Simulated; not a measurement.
# KTaO3: a trial structure relaxed

Aim: relax KTaO3 from this start, structure listed in a database for this formula (Pm-3m, No. 221), and see where it ends.

Computed with an electronic-structure code (DFT r2SCAN, scalar-relativistic, plane waves, PAW, unless a step's input says otherwise).

## (1) The starting structure

Symmetry: Pm-3m, No. 221, cubic system. Conventional cell: a = 3.995 Å, b = 3.995 Å, c = 3.995 Å, α = 90.00°, β = 90.00°, γ = 90.00°. K (site symmetry m-3m) is surrounded by 12 O at 2.82 Å. Around Ta (site symmetry m-3m) lie 6 O at 2.00 Å. O (site symmetry 4/mmm) has 2 Ta at 2.00 Å and 4 K at 2.82 Å in its first shell of neighbours.

As a file:

```xyz
5
Lattice="3.9949 0.0000 0.0000 0.0000 3.9949 0.0000 0.0000 0.0000 3.9949" Properties=species:S:1:pos:R:3 pbc="T T T"
K     1.9974    1.9974    1.9974
Ta    0.0000    0.0000    0.0000
O     0.0000    1.9974    0.0000
O     0.0000    0.0000    1.9974
O     1.9974    0.0000    0.0000
```

## (2) A first look at the start

input.yaml reads:

```yaml
crystal:
  lattice:
    - [3.99488137, 0.0, 0.0]
    - [0.0, 3.99488137, 0.0]
    - [0.0, 0.0, 3.99488137]
  atoms:
    - { symbol: K, position: [0.5, 0.5, 0.5] }
    - { symbol: Ta, position: [0.0, 0.0, 0.0] }
    - { symbol: O, position: [0.0, 0.5, 0.0] }
    - { symbol: O, position: [0.0, 0.0, 0.5] }
    - { symbol: O, position: [0.5, 0.0, 0.0] }
basis:
  ecutwfc: 500
kpoints:
  mp_grid: { grid: [4, 4, 4] }
hamiltonian:
  xc: r2scan
scf:
  occupations: { method: gaussian, width: 0.1 }
  lower_state_search: "off"
output:
  forces: true
  stress: true
  eigenvalues: true
```

The run is started by

```console
> dft run input.yaml --threads 1 --pin off --max-ram 2560MiB --backend cpu --events-out ev --progress --plain --runs-dir out
```

Standard output, cut to the lines that bear on the results:

```text
Warning: RAYON_NUM_THREADS=1 ignored (pool sized by the plan → 1); use --threads N
[...]
Pseudopotentials: kind: paw
Pseudopotential: K, paw, valence charge 9, recommended cutoff 500 eV (meta_gga), K.paw
Pseudopotential: Ta, paw, valence charge 13, recommended cutoff 500 eV (meta_gga), Ta.paw
Pseudopotential: O, paw, valence charge 6, recommended cutoff 500 eV (meta_gga), O.paw
Functional definition: r2SCAN
[...]
Crystal: 5 atoms, lattice volume = 63.755 Å³
Basis set: ecut = 500 eV, 1647 PW (Γ), exchange–correlation on 120×120×120 points (64 copies of the dense FFT grid, shifted against one another)
Bands: 25, of which v1, the nominal top of the filled ones, is band 20 counted from 1 (19 counted from 0)
Symmetry: 48 space group operations
Space group: Pm-3m (ITA 221), of the structure as read, at distance tolerance 4.0e-5 Å
k-points: 10 of 64
[...]
SCF iter   1: F=-13199.322193 eV  HF=-13199.297772 eV  |F-HF|=2.44e-2  |Δ(HF+E_count)|=         —  Δρ=1.05e-2  dr2=8.45e-2  dr2_τ=2.49e-1  ethr=1.77e-3  ⟨swp⟩=5.6  Hψ=1250  notcnv=0
[...]
SCF iter   7: F=-13199.363423 eV  HF=-13199.363423 eV  |F-HF|=6.21e-9  |Δ(HF+E_count)|=   1.92e-8  Δρ=4.82e-6  dr2=1.54e-8  dr2_τ=4.89e-10  ethr=2.50e-10  ⟨swp⟩=8.6  Hψ=1101  notcnv=0
[...]
SCF converged after 7 iterations
Free energy (F): -13199.363423 eV
[...]
E sigma→0 (E₀):  -13199.363423 eV
Fermi energy:    9.637598 eV
[...]
--- Forces (eV/Å), atoms counted from 1 ---
  atom   1  K      0.00000000    -0.00000000    -0.00000000
  atom   2  Ta    -0.00000000    -0.00000000    -0.00000000
  atom   3  O      0.00000000    -0.00000000    -0.00000000
  atom   4  O      0.00000000     0.00000000    -0.00000000
  atom   5  O      0.00000000    -0.00000000    -0.00000000
[...]
--- Stress (GPa, compression-positive) ---
       -0.696640      -0.000000      -0.000000
        0.000000      -0.696640       0.000000
       -0.000000       0.000000      -0.696640
  P = ⅓ Tr σ = -0.6966 GPa (-6.966 kbar)
--- Band table (eV; the first three rows and the last of 10) ---
  k-point 0: bands = ["-61.0476", "-26.8449", "-26.8449", "-26.8449", "-20.0266", "-10.1688", "-9.5113", "-9.5113", "-2.8117", "-2.8117", "-2.8117", "5.8507", "5.8507", "5.8507", "7.2581", "7.2581", "7.2581", "7.6953", "7.6953", "7.6953", "10.9380", "10.9380", "10.9380", "15.4382", "15.4382"]
[...]
```

Wall time 3.8 s (1 thread of Arm Neoverse V2, shared host); peak memory 0.42 GiB.

From the probe: pressure -0.7 GPa, largest force 0.00 eV/Å, gap on this mesh 2.60 eV. By this gap the next run takes a mesh of 6×6×6 and a smearing of 0.02 eV.

## (3) Full relaxation

Edit input.yaml of step 2 so:

```diff
@@ -14,3 +14,3 @@
 kpoints:
-  mp_grid: { grid: [4, 4, 4] }
+  mp_grid: { grid: [6, 6, 6] }
 hamiltonian:
@@ -18,4 +18,3 @@
 scf:
-  occupations: { method: gaussian, width: 0.1 }
-  lower_state_search: "off"
+  occupations: { method: gaussian, width: 0.02 }
 output:
@@ -24 +23,10 @@
   eigenvalues: true
+  write_density: true
+  write_potential: true
+  elf: true
+  volumetric_format: npy
+relax:
+  adjacent_minimum: "off"
+  f_tol: 0.01
+  max_steps: 80
+  cell: { stress_tol: 0.05 }
```

The run is started by

```console
> dft run input.yaml --threads 1 --pin off --max-ram 2560MiB --backend cpu --events-out ev --progress --plain --runs-dir out
```

Standard output:

```text
Warning: RAYON_NUM_THREADS=1 ignored (pool sized by the plan → 1); use --threads N
Engine: dft, aarch64-unknown-linux-gnu
Pseudopotentials: kind: paw
Pseudopotential: K, paw, valence charge 9, recommended cutoff 500 eV (meta_gga), K.paw
Pseudopotential: Ta, paw, valence charge 13, recommended cutoff 500 eV (meta_gga), Ta.paw
Pseudopotential: O, paw, valence charge 6, recommended cutoff 500 eV (meta_gga), O.paw
Functional definition: r2SCAN
  parameter k0 = 0.174
  parameter k1 = 0.065
  parameter a1 = 4.9479
  exchange = r2scan_x(k0 = k0, k1 = k1, a1 = a1)
  correlation = r2scan_c
Crystal: 5 atoms, lattice volume = 63.755 Å³
Basis set: ecut = 500 eV, 1647 PW (Γ), exchange–correlation on 120×120×120 points (64 copies of the dense FFT grid, shifted against one another)
Bands: 25, of which v1, the nominal top of the filled ones, is band 20 counted from 1 (19 counted from 0)
Symmetry: 48 space group operations
Space group: Pm-3m (ITA 221), of the structure as read, at distance tolerance 4.0e-5 Å
k-points: 20 of 216
Non-local potential: K, projectors of the file, l = 0: 3, l = 1: 2, l = 2: 2
Non-local potential: Ta, projectors of the file, l = 0: 3, l = 1: 2, l = 2: 2, l = 3: 1
Non-local potential: O, projectors of the file, l = 0: 2, l = 1: 2, l = 2: 1
PAW form: soft (Blöchl's): semilocal exchange-correlation on the pseudo side does not see the compensation charge
PAW frozen core: K, regenerated for the run's functional (the file was generated under x = pbe(κ = 0.804, μ = 0.2195149727645171), c = pbe(β = 0.06672455060314922))
PAW frozen core: Ta, regenerated for the run's functional (the file was generated under x = pbe(κ = 0.804, μ = 0.2195149727645171), c = pbe(β = 0.06672455060314922))
PAW frozen core: O, regenerated for the run's functional (the file was generated under x = pbe(κ = 0.804, μ = 0.2195149727645171), c = pbe(β = 0.06672455060314922))
PAW one-centre angular grid: K, 302 points (default); XC on 160 Gauss nodes
PAW one-centre angular grid: Ta, 590 points (default); XC on 160 Gauss nodes
PAW one-centre angular grid: O, 302 points (default); XC on 160 Gauss nodes
Initial density: superposition of atomic densities (neutral atoms: chi_scale 0, normalization atom), corrected by the library's trained network
Initial wavefunctions: pseudopotential atomic-orbital guess
Functional: x = r2scan, c = r2scan; τ floored in thin density (d = 2e-4 eV/Å³)
SCF iter   1: F=—  HF=-13199.318131 eV  |F-HF|=—  |Δ(HF+E_count)|=         —  Δρ=1.01e-2  dr2=7.64e-2  dr2_τ=2.46e-1  ethr=1.77e-3  ⟨swp⟩=6.5  Hψ=2516  notcnv=0
preconditioner: auto → Resta (q_TF=auto, 2.524 Å⁻¹)  ε∞=4.3  [insulator: Δε(μ)=2.842 eV  Ē_g=14.123 eV  σ=0.020 eV  W_gap=1.00  n_scr=18 (ndim 8)  ℏωp=25.5 eV  f_vac=0.013  D(μ)=0.00/eV (n_scr^D=0)  ε∞_Penn≈4.3]
SCF iter   2: F=—  HF=-13199.385177 eV  |F-HF|=—  |Δ(HF+E_count)|=   6.70e-2  Δρ=5.17e-3  dr2=7.00e-3  dr2_τ=3.70e-3  ethr=1.91e-4  ⟨swp⟩=2.4  Hψ=1047  notcnv=0  defer=20
SCF iter   3: F=—  HF=-13199.385380 eV  |F-HF|=—  |Δ(HF+E_count)|=   2.03e-4  Δρ=2.11e-3  dr2=1.73e-3  dr2_τ=1.87e-4  ethr=1.75e-5  ⟨swp⟩=2.1  Hψ=595  notcnv=0  defer=20
SCF iter   4: F=—  HF=-13199.385332 eV  |F-HF|=—  |Δ(HF+E_count)|=   4.81e-5  Δρ=2.79e-4  dr2=2.84e-5  dr2_τ=5.65e-6  ethr=4.33e-6  ⟨swp⟩=2.7  Hψ=842  notcnv=0  defer=20
SCF iter   5: F=—  HF=-13199.385349 eV  |F-HF|=—  |Δ(HF+E_count)|=   1.67e-5  Δρ=8.13e-5  dr2=4.92e-6  dr2_τ=2.70e-7  ethr=7.11e-8  ⟨swp⟩=2.4  Hψ=853  notcnv=0  defer=20
SCF iter   6: F=—  HF=-13199.385349 eV  |F-HF|=—  |Δ(HF+E_count)|=   1.10e-7  Δρ=1.61e-5  dr2=1.53e-7  dr2_τ=1.95e-8  ethr=1.23e-8  ⟨swp⟩=2.0  Hψ=769  notcnv=0  defer=20
SCF iter   7: F=-13199.385349 eV  HF=-13199.385349 eV  |F-HF|=7.84e-9  |Δ(HF+E_count)|=   2.00e-8  Δρ=5.28e-6  dr2=1.83e-8  dr2_τ=5.46e-10  ethr=2.50e-10  ⟨swp⟩=12.8  Hψ=3467  notcnv=0
SCF 1 converged in 7 iterations: F = -13199.385349 eV  dr2 = 1.83e-8
relax step   1: F+E_penalty+E_count = -13199.38534878 eV  Δ(F+E_penalty+E_count) = +0.000e0 eV  max|allowed force component| = 4.010e-29 eV/Å  Δτ_max = 0.0000 Å  P = -0.732 GPa  Ω = 63.755 Å³  (7 SCF iters, dr2 threshold 1.00e-7 eV, accepted)
Crystal: 5 atoms, lattice volume = 63.472 Å³
Basis set: ecut = 500 eV, 1575 PW (Γ), exchange–correlation on 120×120×120 points (64 copies of the dense FFT grid, shifted against one another)
Initial density: handed on by an earlier stage of this run
Initial wavefunctions: those handed on with the density
iter 1 solved again at ethr=5.11e-7 eV; its pass at ethr=3.10e-3 eV (dr2=2.04e-4 eV) is discarded
SCF iter   1: F=—  HF=-13199.385352 eV  |F-HF|=—  |Δ(HF+E_count)|=         —  Δρ=5.47e-4  dr2=1.64e-4  dr2_τ=7.78e-4  ethr=5.11e-7  ⟨swp⟩=2.0  Hψ=2632  notcnv=0
preconditioner: auto → Resta (q_TF=auto, 2.526 Å⁻¹)  ε∞=4.3  [insulator: Δε(μ)=2.625 eV  Ē_g=14.022 eV  σ=0.020 eV  W_gap=1.00  n_scr=18 (ndim 8)  ℏωp=25.5 eV  f_vac=0.013  D(μ)=0.00/eV (n_scr^D=0)  ε∞_Penn≈4.3]
SCF iter   2: F=—  HF=-13199.385958 eV  |F-HF|=—  |Δ(HF+E_count)|=   6.07e-4  Δρ=2.47e-4  dr2=3.26e-5  dr2_τ=1.98e-6  ethr=4.10e-7  ⟨swp⟩=2.0  Hψ=905  notcnv=0
SCF iter   3: F=—  HF=-13199.385955 eV  |F-HF|=—  |Δ(HF+E_count)|=   3.22e-6  Δρ=7.76e-5  dr2=2.89e-6  dr2_τ=3.83e-7  ethr=8.14e-8  ⟨swp⟩=2.0  Hψ=780  notcnv=0
SCF iter   4: F=—  HF=-13199.385955 eV  |F-HF|=—  |Δ(HF+E_count)|=   9.82e-8  Δρ=4.94e-5  dr2=1.53e-6  dr2_τ=2.70e-7  ethr=1.25e-9  ⟨swp⟩=11.7  Hψ=4040  notcnv=0
SCF iter   5: F=-13199.385955 eV  HF=-13199.385955 eV  |F-HF|=5.85e-9  |Δ(HF+E_count)|=   3.12e-7  Δρ=8.06e-6  dr2=3.20e-8  dr2_τ=3.73e-9  ethr=1.25e-9  ⟨swp⟩=6.8  Hψ=3315  notcnv=0
SCF 2 converged in 5 iterations: F = -13199.385955 eV  dr2 = 3.20e-8
relax step   2: F+E_penalty+E_count = -13199.38595504 eV  Δ(F+E_penalty+E_count) = -6.063e-4 eV  max|allowed force component| = 1.349e-29 eV/Å  Δτ_max = 0.0000 Å  P = +0.190 GPa  Ω = 63.472 Å³  energy of the carried Pulay correction = +1.247e-4 eV  (5 SCF iters, dr2 threshold 5.00e-7 eV, accepted)
Crystal: 5 atoms, lattice volume = 63.530 Å³
iter 1 solved again at ethr=2.14e-8 eV; its pass at ethr=3.10e-3 eV (dr2=8.55e-6 eV) is discarded
SCF iter   1: F=—  HF=-13199.385938 eV  |F-HF|=—  |Δ(HF+E_count)|=         —  Δρ=1.16e-4  dr2=6.88e-6  dr2_τ=3.33e-5  ethr=2.14e-8  ⟨swp⟩=2.0  Hψ=2633  notcnv=0
preconditioner: auto → Resta (q_TF=auto, 2.526 Å⁻¹)  ε∞=4.3  [insulator: Δε(μ)=2.626 eV  Ē_g=14.014 eV  σ=0.020 eV  W_gap=1.00  n_scr=18 (ndim 8)  ℏωp=25.5 eV  f_vac=0.013  D(μ)=0.00/eV (n_scr^D=0)  ε∞_Penn≈4.3]
SCF iter   2: F=—  HF=-13199.385964 eV  |F-HF|=—  |Δ(HF+E_count)|=   2.62e-5  Δρ=5.17e-5  dr2=1.32e-6  dr2_τ=8.65e-8  ethr=1.72e-8  ⟨swp⟩=2.0  Hψ=820  notcnv=0
SCF iter   3: F=—  HF=-13199.385964 eV  |F-HF|=—  |Δ(HF+E_count)|=   1.43e-7  Δρ=1.53e-5  dr2=1.06e-7  dr2_τ=1.53e-8  ethr=3.29e-9  ⟨swp⟩=2.0  Hψ=780  notcnv=0
SCF iter   4: F=-13199.385964 eV  HF=-13199.385964 eV  |F-HF|=4.38e-8  |Δ(HF+E_count)|=   3.50e-9  Δρ=9.77e-6  dr2=5.86e-8  dr2_τ=1.05e-8  ethr=2.26e-10  ⟨swp⟩=8.4  Hψ=3011  notcnv=0
SCF 3 converged in 4 iterations: F = -13199.385964 eV  dr2 = 5.86e-8
relax step   3: F+E_penalty+E_count = -13199.38596377 eV  Δ(F+E_penalty+E_count) = -8.730e-6 eV  max|allowed force component| = 2.603e-30 eV/Å  Δτ_max = 0.0000 Å  P = -0.000 GPa  Ω = 63.530 Å³  energy of the carried Pulay correction = +9.898e-5 eV  (4 SCF iters, dr2 threshold 9.06e-8 eV, accepted)
Initial wavefunctions: pseudopotential atomic-orbital guess (no wavefunctions were taken with the density)
iter 1 solved again at ethr=1.44e-8 eV; its pass at ethr=3.10e-3 eV (dr2=5.77e-6 eV) is discarded
SCF iter   1: F=—  HF=-13199.385874 eV  |F-HF|=—  |Δ(HF+E_count)|=         —  Δρ=1.28e-5  dr2=6.33e-8  dr2_τ=2.93e-8  ethr=1.44e-8  ⟨swp⟩=3.8  Hψ=4074  notcnv=0
preconditioner: auto → Resta (q_TF=auto, 2.526 Å⁻¹)  ε∞=4.3  [insulator: Δε(μ)=2.625 eV  Ē_g=14.014 eV  σ=0.020 eV  W_gap=1.00  n_scr=18 (ndim 8)  ℏωp=25.5 eV  f_vac=0.013  D(μ)=0.00/eV (n_scr^D=0)  ε∞_Penn≈4.3]
SCF iter   2: F=—  HF=-13199.385878 eV  |F-HF|=—  |Δ(HF+E_count)|=   3.91e-6  Δρ=5.60e-6  dr2=4.95e-9  dr2_τ=4.09e-9  ethr=1.58e-10  ⟨swp⟩=2.0  Hψ=766  notcnv=0
SCF iter   3: F=—  HF=-13199.385878 eV  |F-HF|=—  |Δ(HF+E_count)|=   2.12e-9  Δρ=2.87e-6  dr2=1.71e-9  dr2_τ=3.59e-10  ethr=1.24e-11  ⟨swp⟩=2.0  Hψ=559  notcnv=0
SCF iter   4: F=-13199.385878 eV  HF=-13199.385878 eV  |F-HF|=5.46e-12  |Δ(HF+E_count)|=  9.42e-10  Δρ=3.04e-7  dr2=3.30e-11  dr2_τ=6.17e-12  ethr=1.00e-12  ⟨swp⟩=5.0  Hψ=2708  notcnv=0
SCF 4 converged in 4 iterations: F = -13199.385878 eV  dr2 = 3.30e-11
relax step   4: F+E_penalty+E_count = -13199.38587837 eV  Δ(F+E_penalty+E_count) = +8.540e-5 eV  max|allowed force component| = 2.334e-30 eV/Å  Δτ_max = 0.0000 Å  P = +0.000 GPa  Ω = 63.530 Å³  stress off target by 6.29e-5 GPa  SCF on the basis re-selected at this cell (its energy is not comparable with the rows above)  (4 SCF iters)
basis re-selected at this cell: Δ(F+E_penalty+E_count) = +8.540e-5 eV, ΔP = +0.000 GPa vs the last step (what re-selecting the basis moved, of the pressure what is left beyond the Pulay correction that the steps carried, after the strain that the cell walked since its last selection, with what the two solves' SCF thresholds leave and, on support functions, any second-order correction that the steps lacked; it is no measure of the basis error at this ecutwfc). This SCF's stress stands 6.29e-5 GPa from its target on what of the cell is left free (relax.cell.stress_tol is 5.00e-2 GPa) and its largest allowed force component is 2.33e-30 eV/Å (relax.f_tol is 1.00e-2 eV/Å): within both
SCF converged after 4 iterations
Free energy (F): -13199.385878 eV
Harris-Foulkes:  -13199.385878 eV  (|F-HF|=5.46e-12)
Internal energy: -13199.385878 eV  (E = F + TS)
E sigma→0 (E₀):  -13199.385878 eV
Fermi energy:    9.692459 eV
--- Per-component energies (eV) ---
  E_band       = -289.469012
  E_kinetic    = 1149.440464
  E_local      = -2224.291587  (includes V_loc(G=0)·N_el)
  E_nonlocal   = 168.534311
  E_hartree    = 778.768936
  E_xc         = -559.899580
  E_vxc        = -726.487632  (∫ρ·V_xc dr)
  E_paw        = -9690.885938  (= ΣΔE_a)
  E_vpaw       = -256.488581  (= ΣTr[D̂ρ^β])
  E_aug_tail   = 0.003110  (compensation charges beyond the density's cutoff)
  E_vtau       = 42.282955  (kinetic-family band-sum trace: ∫τ·v_τ [+ j·A + Jᵃ·Aᵃ] dr)
  E_ewald      = -2820.007305
  E_core_change = -1.048288  (= ΣΔE_core)
  E_smearing   = -0.000000  (= −TS)
  E_closure    = 0.000000  (closes the sum)
  Σ components = -13199.385878   (vs F -13199.385878, Δ=0.00e0)
--- Forces (eV/Å), atoms counted from 1 ---
  atom   1  K     -0.00000000     0.00000000    -0.00000000
  atom   2  Ta    -0.00000000    -0.00000000    -0.00000000
  atom   3  O      0.00000000     0.00000000    -0.00000000
  atom   4  O     -0.00000000     0.00000000    -0.00000000
  atom   5  O     -0.00000000    -0.00000000    -0.00000000
  max |Σ_I F_I| component: 4.11e-30 eV/Å
--- Stress (GPa, compression-positive) ---
        0.000063      -0.000000       0.000000
       -0.000000       0.000063       0.000000
        0.000000       0.000000       0.000063
  P = ⅓ Tr σ = 0.0001 GPa (0.001 kbar)
--- Band table (eV; the first three rows and the last of 20) ---
  k-point 0: bands = ["-60.9579", "-26.7629", "-26.7629", "-26.7629", "-19.9776", "-10.1373", "-9.4794", "-9.4794", "-2.7636", "-2.7636", "-2.7636", "5.8981", "5.8981", "5.8981", "7.2959", "7.2959", "7.2959", "7.7405", "7.7405", "7.7405", "11.0051", "11.0051", "11.0051", "15.5383", "15.5383"]
  k-point 1: bands = ["-60.9578", "-26.7881", "-26.7620", "-26.7620", "-19.9707", "-10.0684", "-9.4742", "-9.3186", "-2.7536", "-2.7536", "-2.7304", "5.2102", "5.8733", "5.8733", "6.9226", "6.9226", "7.0766", "7.1774", "7.6273", "7.6273", "11.0418", "11.7750", "11.7750", "15.5483", "16.1253"]
  k-point 2: bands = ["-60.9576", "-26.8377", "-26.7602", "-26.7602", "-19.9571", "-10.0315", "-9.4634", "-8.8423", "-2.7335", "-2.7335", "-2.6632", "3.6208", "5.8339", "5.8339", "6.2983", "6.2983", "6.4490", "6.9544", "7.5402", "7.5402", "11.1175", "13.1396", "13.1396", "15.5639", "17.0066"]
  k-point 19: bands = ["-60.9566", "-26.8532", "-26.8532", "-26.8532", "-19.9213", "-8.5259", "-8.5259", "-8.5259", "-3.0169", "-3.0169", "-3.0169", "2.8323", "2.8477", "2.8477", "4.4493", "4.4493", "4.4493", "8.3798", "8.3798", "8.3798", "15.2997", "15.2997", "15.2997", "18.0461", "18.0461"]
--- Relaxed structure (3 steps of the walk, 3 accepted, 1 SCFs on fresh bases) ---
  F+E_penalty+E_count = -13199.38587837 eV   max|allowed force component| = 2.334e-30 eV/Å   (the final SCF, on the basis selected at the relaxed cell)
  cell:  # Å, volume = 63.5298 Å³
    - [3.9901811100722884, -8.024708101613482e-35, 1.2839532962581572e-34]
    - [-6.419766481290786e-35, 3.9901811100722884, 0.0]
    - [9.62964972193618e-35, 0.0, 3.9901811100722884]
  atoms:
    - { symbol: K, position: [0.5, 0.5, 0.5] }
    - { symbol: Ta, position: [-2.1217395830384747e-36, -2.5109344178559972e-37, 6.277336044534944e-38] }
    - { symbol: O, position: [-1.9334195017024258e-36, 0.5, -1.2554672089069886e-37] }
    - { symbol: O, position: [-1.9961928621482012e-36, -1.883200813292886e-37, 0.5] }
    - { symbol: O, position: [0.5, -6.277336044772651e-38, -6.2773360444435e-38] }
```

Run time: 22 s. Hardware: 1 thread of Arm Neoverse V2, shared host; peak memory 0.47 GiB.

The steps of the relaxation:

```
step  energy from step 1 (eV/cell)  largest force component (eV/Å)  pressure (GPa)  volume (Å³)
   1                        0.0000                          0.0000           -0.73        63.75
   2                       -0.0006                          0.0000            0.19        63.47
   3                       -0.0006                          0.0000            0.00        63.53
   4                       -0.0005                          0.0000            0.00        63.53
```

Step 1 is the start. Step 4 repeats the geometry before it on a plane-wave basis chosen anew for that cell, so its energy need not be comparable with the rows above.

|  | before | after | change |
| --- | --- | --- | --- |
| a (Å) | 3.995 | 3.990 | -0.1 % |
| b (Å) | 3.995 | 3.990 | -0.1 % |
| c (Å) | 3.995 | 3.990 | -0.1 % |
| volume (Å³/atom) | 12.75 | 12.71 | -0.4 % |
| shortest distance (Å) | 1.997 | 1.995 | -0.1 % |
| space group (0.01 Å) | Pm-3m | Pm-3m | same |

Forces and stress were held to the start's 48 operations: a distortion of lower symmetry was not tested.

Density in a lattice plane of the grid's cell (edges 3.99 and 3.99 Å, at 1.000 of the third edge), which holds Ta and O.

Ten even steps from ' ' (0.02 e/Å³) to '@' (7.61 e/Å³):
```
++++++==--..  ..::--**%%@@%%**--::..  ..--==++++
**++++--::..    ..::--++++++--::..    ..::--++++
====--::..        ....::::::....        ..::--==
::::..                                      ..::
..                                              
......                                      ....
::::....                                  ....::
++++--::..                              ..::--++
%%%%++--..                              ..--++%%
@@@@**==..                              ..==**@@
%%%%++--..                              ..--++%%
++++--::..                              ..::--++
::::....                                  ....::
......                                      ....
..                                              
::::..                                      ..::
====--::..        ....::::::....        ..::--==
**++++--::..    ..::--++++++--::..    ..::--++++
++++++==--..  ..::--**%%@@%%**--::..  ..--==++++
--==++++--::....::==**@@@@@@**==::....::--++++==
```
Columns run along the first of these edges and rows up along the second, over one cell in 24 and 20 even steps from the bottom left corner. Atoms in the plane (fractional): Ta at (1.00, 0.00), O at (1.00, 0.50), O at (0.50, 1.00).

ELF in the same plane.

Ten even steps from '0' (0.00) to '9' (0.83):
```
136874258986568985247863
678863158999899985136887
998741147999999974114789
554311135789998753111345
222111012467776421011122
666543100123432100134566
999986310000100001368999
899998521000000012589999
568998741000000014789986
247999742000000024799974
568998741000000014789986
899998521000000012589999
999986310000100001368999
666543100123432100134566
222111012467776421011122
554311135789998753111345
998741147999999974114789
678863158999899985136887
136874258986568985247863
015885268974247986258851
```
Columns run along the first of these edges and rows up along the second, over one cell in 24 and 20 even steps from the bottom left corner. Atoms in the plane (fractional): Ta at (1.00, 0.00), O at (1.00, 0.50), O at (0.50, 1.00).

Both are smooth fields of the valence electrons: close to the nuclei they are not physical.

Outside the cores ELF peaks at 0.83 in the shell around O, 0.6 Å from O.

## (4) Results

Formation energies count from the elements, computed with the same settings in runs not shown here.

```
                          quantity                                                                      value
                              cell  a = 3.990 Å, b = 3.990 Å, c = 3.990 Å, α = 90.00°, β = 90.00°, γ = 90.00°
                       space group                                                            Pm-3m (No. 221)
                            volume                                                              12.71 Å³/atom
                   gap on the mesh                                                                    2.63 eV
formation energy from the elements                                                             -2.928 eV/atom
```

In words: The space group stayed Pm-3m, and from the first guess the volume went from 12.75 to 12.71 Å³/atom. With -2.93 eV/atom it lies under the elements, which doesn't yet make it stable against other compounds of them. These runs have no spin-orbit coupling; with Ta it would split and shift bands.

The gaps are Kohn-Sham values of a semilocal functional, not quasiparticle or optical gaps. Such gaps usually fall short of the measured ones.
